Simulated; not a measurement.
# Th2HN3 (P3m1): exact exchange against the cheap answer, part 2 of 4

Aim: see how the gap and pressure of Th2HN3 (P3m1) move with the amount and range of exact exchange, and what each run costs.

DFT at several levels, plane waves, PAW.

## (3) PBE0 form (fraction 1/ε∞)

Input file input.yaml:

```yaml
crystal:
  lattice:
    - [4.0195619443, 1.0e-10, 0.0]
    - [-2.0097809722, 3.4810427558, 0.0]
    - [0.0, 0.0, 6.1734088001]
  atoms:
    - { symbol: H, position: [0.0, 0.0, 0.8503589949] }
    - { symbol: "N", position: [0.6666666667, 0.3333333333, 0.6488538027] }
    - { symbol: "N", position: [0.3333333333, 0.6666666667, 0.3548622203] }
    - { symbol: "N", position: [0.0, 0.0, 0.0179202821] }
    - { symbol: Th, position: [0.6666666667, 0.3333333333, 0.2501115947] }
    - { symbol: Th, position: [0.3333333333, 0.6666666667, 0.7279031051] }
  host: atoms
basis:
  ecutwfc: 420
  ecutrho_ratio: 4
kpoints:
  mp_grid: { grid: [4, 4, 2] }
hamiltonian:
  xc:
    exchange: pbe
    correlation: pbe
    exx: { coeff: inverse_dielectric }
scf:
  occupations: { method: gaussian, width: 0.05 }
  n_extra_bands: 15
output:
  forces: true
  stress: true
  eigenvalues: true
  populations: true
  hubbard: { sites: [{ species: Th, l: f }] }
  dos: { projected: true, de: 0.02 }
  write_density: true
  write_potential: true
  elf: true
  volumetric_format: npy
```

Run with:

```bash
dft run input.yaml --threads 8 --pin off --max-ram 12288MiB --backend cpu --events-out ev --progress --plain --runs-dir out
```

What it wrote:

```text
Warning: output.stress: scf.convergence.dr2_threshold = 1e-7 eV (the SCF's general default) is looser than the 6e-10 eV advised for a printed stress (1e-10 eV for each atom of the cell: 6). What an SCF threshold leaves in a stress goes as its square root, and in the free energy as the threshold itself, and one threshold admits the most on a small cell: of the crystals measured, under no hybrid functional and no lock of the moments, on runs that ended without the residual-converged pass, on stresses that held no estimate of that error, the worst erred by over 100 MPa in a component at 1e-7 eV an atom and by under 5 at 1e-10. Set scf.convergence.dr2_threshold to 6e-10 eV or tighter. The threshold is an SCF's pass mark: one that does not reach it within its budget of iterations ends unconverged, or closes short of it on a stop that the run arms, and scf.convergence.dr2_threshold's page says what that costs each kind of run
Warning: output.stress: scf.exx.energy_threshold = 1e-6 eV is looser than the 6e-8 eV advised for a stress under a hybrid functional (1e-8 eV for each atom of the cell: 6). Every SCF of the exchange loop can meet its threshold on dr2 while the loop round them stops early: no threshold on dr2 bounds what that leaves in the stress. Set scf.exx.energy_threshold to 6e-8 eV or tighter. The threshold is the loop's pass mark: a loop that does not reach it within its budget of cycles ends unconverged, and scf.exx.energy_threshold's page has the law
Warning: RAYON_NUM_THREADS=8 ignored (pool sized by the plan → 8); use --threads N
Th: projections on atomic orbitals take those of the free atom [Xe 4f14 5d10] 5f0 6s2 6p6 6d2 7s2, of charge +0.00 (hamiltonian.pseudopotentials.projection_atoms); the dataset's partial waves leave at most 9.8e-5 of an orbital's norm unspanned inside its sphere
scf.n_extra_bands = 15 over 20 filled bands (N_el = 40.0): the run solves 35 bands
the fraction of exact exchange is that of a crystal of H1N3Th2
Engine: dft, aarch64-unknown-linux-gnu
Pseudopotentials: kind: paw
Pseudopotential: H, paw, valence charge 1, recommended cutoff 420 eV (normal), H.paw
Pseudopotential: N, paw, valence charge 5, recommended cutoff 420 eV (normal), N.paw
Pseudopotential: Th, paw, valence charge 12, recommended cutoff 420 eV (normal), Th.paw
Functional definition: unnamed
  parameter a_1 = 0.25
  exchange = (1 - a_1)*pbe_x + a_1*exact_x
  correlation = pbe_c
  a weight of exact exchange comes from the crystal, and the text's number only plans the run
Solving k-mesh 6×6×4 for the fraction of exact exchange
ε∞ on k-mesh 6×6×4 of a primitive cell, without crystal.supercell, crystal.defects and total_charge: xx 8.0710, yy 8.0710, zz 7.8649; 3/Tr ε∞, of that cell with its empty space = 0.12496372488959241; solved inside the basis of its states, on 6×6×4 points, each entry to 0.0260, at a least direct gap of 1.585 eV
Crystal: 6 atoms, lattice volume = 86.380 Å³
Basis set: ecut = 420 eV, 1701 PW (Γ), exchange–correlation on 54×54×90 points (8 copies of the dense FFT grid, shifted against one another)
Bands: 35, of which v1, the nominal top of the filled ones, is band 20 counted from 1 (19 counted from 0)
Symmetry: 6 space group operations
Space group: P3m1 (ITA 156), of the structure as read, at distance tolerance 4.4e-5 Å
k-points: 8 of 32 (time reversal used)
Non-local potential: H, projectors of the file, l = 0: 2, l = 1: 1
Non-local potential: N, projectors of the file, l = 0: 2, l = 1: 2, l = 2: 1
Non-local potential: Th, projectors of the file, l = 0: 3, l = 1: 2, l = 2: 2, l = 3: 3
PAW form: soft (Blöchl's): semilocal exchange-correlation on the pseudo side does not see the compensation charge
PAW frozen core: N, regenerated for the run's functional, and the local potential with it (the file was generated under x = pbe(κ = 0.804, μ = 0.2195149727645171), c = pbe(β = 0.06672455060314922))
PAW frozen core: Th, regenerated for the run's functional, and the local potential with it (the file was generated under x = pbe(κ = 0.804, μ = 0.2195149727645171), c = pbe(β = 0.06672455060314922))
PAW one-centre angular grid: H, 110 points (default); XC on 64 Gauss nodes
PAW one-centre angular grid: N, 110 points (default); XC on 64 Gauss nodes
PAW one-centre angular grid: Th, 590 points (default); XC on 64 Gauss nodes
Initial density: superposition of atomic densities (neutral atoms: chi_scale 0, normalization atom), corrected by the library's trained network
Initial wavefunctions: pseudopotential atomic-orbital guess
Functional: x = pbe(κ = 0.804, μ = 0.2195149727645171), c = pbe(β = 0.06672455060314922), warm-up for x = 0.8750362751104076 pbe(κ = 0.804, μ = 0.2195149727645171) + 0.12496372488959241 exact, c = pbe(β = 0.06672455060314922)
SCF iter   1: F=—  HF=-27642.893166 eV  |F-HF|=—  |Δ(HF+E_count)|=         —  Δρ=5.68e-3  dr2=1.54e-2  ethr=1.77e-3  ⟨swp⟩=5.5  Hψ=1273  notcnv=0
preconditioner: auto → none  [insulator: Δε(μ)=1.586 eV  Ē_g=12.696 eV  σ=0.050 eV  W_gap=1.00  n_scr=22 (ndim 8)  ℏωp=24.0 eV  f_vac=0.001  D(μ)=0.00/eV (n_scr^D=0)]
SCF iter   2: F=—  HF=-27642.899655 eV  |F-HF|=—  |Δ(HF+E_count)|=   6.49e-3  Δρ=2.54e-3  dr2=2.21e-3  ethr=3.86e-5  ⟨swp⟩=4.5  Hψ=900  notcnv=0  defer=4
SCF iter   3: F=—  HF=-27642.901110 eV  |F-HF|=—  |Δ(HF+E_count)|=   1.46e-3  Δρ=8.25e-4  dr2=4.42e-4  ethr=5.51e-6  ⟨swp⟩=3.6  Hψ=546  notcnv=0  defer=5
iter 4 solved again at ethr=8.21e-8 eV; its pass at ethr=1.10e-6 eV (dr2=3.29e-5 eV) is discarded
SCF iter   4: F=-27642.901248 eV  HF=-27642.901254 eV  |F-HF|=6.04e-6  |Δ(HF+E_count)|=   1.44e-4  Δρ=2.43e-4  dr2=3.57e-5  ethr=8.21e-8  ⟨swp⟩=3.9  Hψ=1063  notcnv=0  defer=1
SCF 1 stopped early in 4 iterations: F = -27642.901248 eV  dr2 = 3.57e-5
Initial density: handed on by an earlier stage of this run
Initial wavefunctions: those handed on with the density
Functional: x = 0.8750362751104076 pbe(κ = 0.804, μ = 0.2195149727645171) + 0.12496372488959241 exact, c = pbe(β = 0.06672455060314922)
Frozen-core exchange: fock
SCF iter   1: F=—  HF=-27641.724803 eV  |F-HF|=—  |Δ(HF+E_count)|=         —  Δρ=7.10e-3  dr2=8.50e-2  ethr=8.93e-7  ⟨swp⟩=15.0  Hψ=2066  notcnv=0
preconditioner: auto → none  [insulator: Δε(μ)=2.566 eV  Ē_g=14.435 eV  σ=0.050 eV  W_gap=1.00  n_scr=22 (ndim 8)  ℏωp=24.0 eV  f_vac=0.000  D(μ)=0.00/eV (n_scr^D=0)]
SCF iter   2: F=—  HF=-27641.709117 eV  |F-HF|=—  |Δ(HF+E_count)|=   1.57e-2  Δρ=6.86e-3  dr2=4.70e-2  ethr=8.93e-7  ⟨swp⟩=6.1  Hψ=1301  notcnv=0
SCF iter   3: F=—  HF=-27641.699810 eV  |F-HF|=—  |Δ(HF+E_count)|=   9.31e-3  Δρ=1.44e-3  dr2=2.18e-3  ethr=8.93e-7  ⟨swp⟩=5.9  Hψ=1078  notcnv=0
SCF iter   4: F=—  HF=-27641.705467 eV  |F-HF|=—  |Δ(HF+E_count)|=   5.66e-3  Δρ=9.60e-4  dr2=1.11e-3  ethr=8.93e-7  ⟨swp⟩=5.4  Hψ=867  notcnv=0
SCF iter   5: F=—  HF=-27641.705222 eV  |F-HF|=—  |Δ(HF+E_count)|=   2.45e-4  Δρ=3.96e-4  dr2=1.80e-4  ethr=8.93e-7  ⟨swp⟩=4.4  Hψ=651  notcnv=0
SCF iter   6: F=—  HF=-27641.705192 eV  |F-HF|=—  |Δ(HF+E_count)|=   2.97e-5  Δρ=1.84e-4  dr2=1.84e-5  ethr=4.08e-7  ⟨swp⟩=3.8  Hψ=513  notcnv=0
SCF iter   7: F=—  HF=-27641.705243 eV  |F-HF|=—  |Δ(HF+E_count)|=   5.05e-5  Δρ=1.13e-4  dr2=1.55e-5  ethr=3.81e-8  ⟨swp⟩=5.5  Hψ=880  notcnv=0  defer=2
SCF iter   8: F=-27641.705238 eV  HF=-27641.705240 eV  |F-HF|=1.35e-6  |Δ(HF+E_count)|=   3.21e-6  Δρ=3.37e-5  dr2=1.68e-6  ethr=3.81e-8  ⟨swp⟩=3.0  Hψ=484  notcnv=0
SCF 2 stopped early in 8 iterations: F = -27641.705238 eV  dr2 = 1.68e-6
  Residual-converged pass: ⟨swp⟩=4.9  Hψ=770  notcnv=0  max |occ|·‖R‖ = 6.5e-6 eV (tolerance 6.7e-6 eV)  dr2=1.37e-6  dr2_onsite=4.37e-8  max |Δocc| = 1.5e-275
hybrid outer 1: dexx = +6.100e-3 eV, tail = 7.99e-6 eV
Frozen-core exchange: fock
SCF iter   1: F=—  HF=-27641.705254 eV  |F-HF|=—  |Δ(HF+E_count)|=         —  Δρ=2.73e-5  dr2=6.70e-7  ethr=9.98e-8  ⟨swp⟩=9.4  Hψ=958  notcnv=0
preconditioner: auto → none  [insulator: Δε(μ)=2.491 eV  Ē_g=14.288 eV  σ=0.050 eV  W_gap=1.00  n_scr=22 (ndim 8)  ℏωp=24.0 eV  f_vac=0.000  D(μ)=0.00/eV (n_scr^D=0)]
SCF iter   2: F=—  HF=-27641.705254 eV  |F-HF|=—  |Δ(HF+E_count)|=   4.57e-8  Δρ=8.77e-6  dr2=5.84e-8  ethr=1.64e-9  ⟨swp⟩=4.0  Hψ=594  notcnv=0
SCF iter   3: F=—  HF=-27641.705254 eV  |F-HF|=—  |Δ(HF+E_count)|=   9.40e-9  Δρ=7.13e-6  dr2=7.14e-8  ethr=1.08e-10  ⟨swp⟩=4.4  Hψ=633  notcnv=0
SCF iter   4: F=—  HF=-27641.705254 eV  |F-HF|=—  |Δ(HF+E_count)|=   1.11e-8  Δρ=2.21e-6  dr2=1.35e-8  ethr=1.08e-10  ⟨swp⟩=3.5  Hψ=524  notcnv=0
SCF iter   5: F=—  HF=-27641.705254 eV  |F-HF|=—  |Δ(HF+E_count)|=   1.01e-7  Δρ=3.48e-6  dr2=1.83e-8  ethr=1.59e-11  ⟨swp⟩=6.6  Hψ=996  notcnv=0  defer=2
SCF iter   6: F=-27641.705254 eV  HF=-27641.705254 eV  |F-HF|=1.06e-9  |Δ(HF+E_count)|=   3.92e-9  Δρ=9.94e-7  dr2=1.30e-9  ethr=1.59e-11  ⟨swp⟩=4.1  Hψ=575  notcnv=0
SCF 3 converged in 6 iterations: F = -27641.705254 eV  dr2 = 1.30e-9
  Residual-converged pass: ⟨swp⟩=3.9  Hψ=624  notcnv=0  max |occ|·‖R‖ = 6.5e-7 eV (tolerance 7.7e-7 eV)  dr2=1.29e-9  dr2_onsite=3.70e-11  max |Δocc| = 7.3e-279
hybrid outer 2: dexx = +1.177e-7 eV, tail = 3.29e-9 eV, Δε = 1.14e-3 eV (about 2.52e-5 eV left of the loop's levels), ΔF = 1.89e-3 eV/Å (tail 4.09e-4)
hybrid SCF converged: 2 outer / 14 inner (+4 warm-up), last move |dexx| = 1.18e-7 eV, tail = 3.29e-9 eV
Stability not checked: this state was not tested for a lower state beside it, because the functional holds exact exchange (a hybrid, or Hartree-Fock), whose exchange loop this test does not read (fock_operator; see scf.lower_state_search)
Free energy (F): -27641.705254 eV
Frozen-core exchange: fock
Harris-Foulkes:  -27641.705254 eV  (|F-HF|=1.06e-9)
Internal energy: -27641.705254 eV  (E = F + TS)
E sigma→0 (E₀):  -27641.705254 eV
Fermi energy:    13.375890 eV
--- Per-component energies (eV) ---
  E_band       = 13.439266
  E_kinetic    = 860.341987
  E_local      = -1220.283594  (includes V_loc(G=0)·N_el)
  E_nonlocal   = 451.600545
  E_hartree    = 353.480720
  E_xc         = -858.633154
  E_vxc        = -532.602965  (∫ρ·V_xc dr)
  E_exx        = -52.196066  (= α·E_x^exact, valence–valence)
  E_paw        = -24535.858199  (= ΣΔE_a)
  E_vpaw       = -148.184674  (= ΣTr[D̂ρ^β])
  E_aug_tail   = -0.001080  (compensation charges beyond the density's cutoff)
  E_ewald      = -2639.867594
  E_core_change = -0.288818  (= ΣΔE_core)
  E_smearing   = -0.000000  (= −TS)
  E_closure    = -0.000001  (closes the sum)
  Σ components = -27641.705254   (vs F -27641.705254, Δ=0.00e0)
--- Forces (eV/Å), atoms counted from 1 ---
  atom   1  H      0.00000000     0.00000000     0.22555552
  atom   2  N      0.00000000     0.00000000     0.02851166
  atom   3  N      0.00000000     0.00000000     0.01154653
  atom   4  N      0.00000000     0.00000000    -0.26360232
  atom   5  Th    -0.00000000     0.00000000     0.17509951
  atom   6  Th     0.00000000     0.00000000    -0.17709335
  max |Σ_I F_I| component: 1.75e-5 eV/Å
--- Stress (GPa, compression-positive) ---
       -1.437915       0.000000      -0.000000
        0.000000      -1.437915      -0.000000
       -0.000000      -0.000000      -1.433513
  P = ⅓ Tr σ = -1.4364 GPa (-14.364 kbar)
--- Band table (eV; the first three rows and the last of 8) ---
  k-point 0: bands = ["-26.7575", "-26.6010", "-6.0788", "-4.1265", "-4.1265", "-3.7537", "-3.7537", "-3.6657", "-3.1046", "-0.9332", "0.5616", "6.5083", "8.8429", "8.8429", "9.4096", "9.4096", "10.0922", "11.1734", "11.1734", "11.4122", "14.6206", "15.9888", "15.9888", "16.5928", "17.5719", "17.5719", "17.6020", "18.2384", "18.2449", "18.2449", "18.3095", "18.3095", "18.3596", "18.3948", "18.4722"]
  k-point 1: bands = ["-26.7322", "-26.6274", "-5.5385", "-5.0066", "-4.0896", "-4.0896", "-3.7924", "-3.7924", "-2.1362", "-0.8589", "0.3700", "6.6286", "8.5279", "8.5279", "9.6071", "9.6071", "9.8186", "10.8253", "11.4363", "11.4363", "15.3325", "16.1986", "16.4031", "16.4031", "17.4159", "17.4259", "17.4259", "17.7977", "17.7977", "18.1264", "18.2458", "18.3872", "18.4058", "18.4058", "19.1132"]
  k-point 2: bands = ["-26.7167", "-26.5875", "-5.8137", "-5.4634", "-4.8439", "-4.3217", "-3.8413", "-3.7770", "-2.2176", "0.1410", "0.8313", "6.4073", "9.3876", "9.4734", "9.9459", "10.0069", "10.2178", "10.6250", "11.1031", "11.2838", "15.2055", "16.3252", "16.6310", "17.0918", "17.3465", "17.3976", "17.6217", "17.9624", "18.0116", "18.1050", "18.2971", "18.3526", "18.4688", "18.5778", "18.7125"]
  k-point 7: bands = ["-26.6678", "-26.5818", "-6.1543", "-5.9581", "-5.0061", "-4.5506", "-4.0186", "-3.9347", "-2.1914", "1.0937", "1.3236", "6.8070", "8.3622", "9.1067", "9.9941", "10.2520", "10.5550", "11.3431", "11.5551", "12.1294", "15.6319", "16.1783", "16.6744", "17.2852", "17.3695", "17.5913", "17.6450", "17.8538", "17.9360", "17.9591", "18.1483", "18.3025", "18.4421", "18.8081", "18.8926"]
--- Löwdin populations: 6 sites ---
  site symbol       q [e]
     0      H      0.7930
     1      N      5.5481
     2      N      5.5438
     3      N      5.7413
     4     Th     11.0555
     5     Th     11.1892
  spilling = 0.003227 (of n_electrons = 40.000000)
--- Occupation matrices: 2 shells (Löwdin-built; ε = 2.00e-2, provisional) ---
  Th4 f_5F: site group C3v (3m)
  Th4 f_5F -      Tr n = 0.3170  λ = 0.031 0.035 0.035 0.044 0.047 0.047 0.078  [6× xz2 0.17 E(0.67) | z3 0.51 A1(1.00)]
  Th5 f_5F: site group C3v (3m)
  Th5 f_5F -      Tr n = 0.3419  λ = 0.034 0.034 0.045 0.052 0.054 0.054 0.069  [7× z3 0.14 E(0.57)]
  Tr n, λ and their labels are of the run-group-symmetrised matrices; stabiliser: 12 of 12 elements of G0×{1,Θ} (closed), max defect 4.0e-16 at τ = 4.2e-3
```

Run time: 27 s. Hardware: 8 threads of Arm Neoverse V2, shared host; peak memory 1 GiB.

In short: volume 14.397 Å³/atom, pressure -1.44 GPa, gap on the mesh 2.49 eV.

The program took the fraction 0.125 from ε∞ = 8.00 (mean of the diagonal).

States per cell in windows of 1 eV (zero at the valence-band top), total and by projection:

```csv
from,to,total,Th 5f,N 2p,Th 6d
-7,-6,0.00,0.00,0.00,0.00
-6,-5,2.00,0.04,1.01,0.27
-5,-4,0.01,0.00,0.01,0.00
-4,-3,1.69,0.05,0.97,0.46
-3,-2,5.26,0.22,3.26,1.39
-2,-1,5.14,0.40,3.45,0.88
-1,0,3.91,0.46,2.93,0.31
0,1,0.00,0.00,0.00,0.00
1,2,0.00,0.00,0.00,0.00
2,3,0.17,0.06,0.02,0.06
3,4,1.87,0.69,0.28,0.74
4,5,5.17,3.09,0.25,1.43
5,6,13.12,10.53,0.38,1.76
```

Density in a lattice plane of the grid's cell (edges 4.02 and 6.17 Å, at 0.000 of the third edge), which holds H and N.

Ten even steps from '0' (0.02 e/Å³) to '9' (3.41 e/Å³):
```
8631000000000136
6421000000000124
5310000000000013
2100000010000001
0000001111100000
0000001111100000
0000000111000000
0000000000000000
0000000000000000
0000000000000000
0000000000000000
0000000000000000
0000000111000000
0000001111100000
0000000111000000
0000000111000000
1110000000000011
6531000000000135
9952100000001259
9962100000001269
```
Columns run along the first of these edges and rows up along the second, over one cell in 16 and 20 even steps from the bottom left corner. Atoms in the plane (fractional): H at (0.00, 0.85), N at (0.00, 0.02).

ELF in the same plane.

Values, 12 rows by 8 columns:
```
0.87 0.73 0.35 0.08 0.06 0.08 0.35 0.73
0.99 0.72 0.10 0.13 0.20 0.13 0.10 0.72
0.61 0.20 0.09 0.24 0.34 0.25 0.09 0.20
0.07 0.05 0.11 0.23 0.30 0.23 0.11 0.05
0.03 0.05 0.10 0.15 0.18 0.15 0.10 0.05
0.03 0.05 0.09 0.12 0.12 0.12 0.09 0.05
0.03 0.05 0.12 0.18 0.20 0.18 0.12 0.05
0.02 0.04 0.10 0.21 0.27 0.21 0.10 0.04
0.11 0.06 0.08 0.25 0.37 0.25 0.08 0.06
0.69 0.54 0.12 0.15 0.26 0.15 0.12 0.54
0.60 0.84 0.58 0.10 0.07 0.10 0.58 0.84
0.02 0.74 0.72 0.17 0.04 0.17 0.72 0.74
```
Columns run along the first of these edges and rows up along the second, over one cell in 8 and 12 even steps from the bottom left corner. Atoms in the plane (fractional): H at (0.00, 0.85), N at (0.00, 0.02).

Both are smooth fields of the valence electrons: close to the nuclei they are not physical.

Maxima of ELF outside the ion cores: 0.99 at H; 0.87 beside N, off the lines to its neighbours, 0.7 Å from N; 0.84 in the shell around N, 0.7 Å from N.

(Part 2 of 4 ends here.)
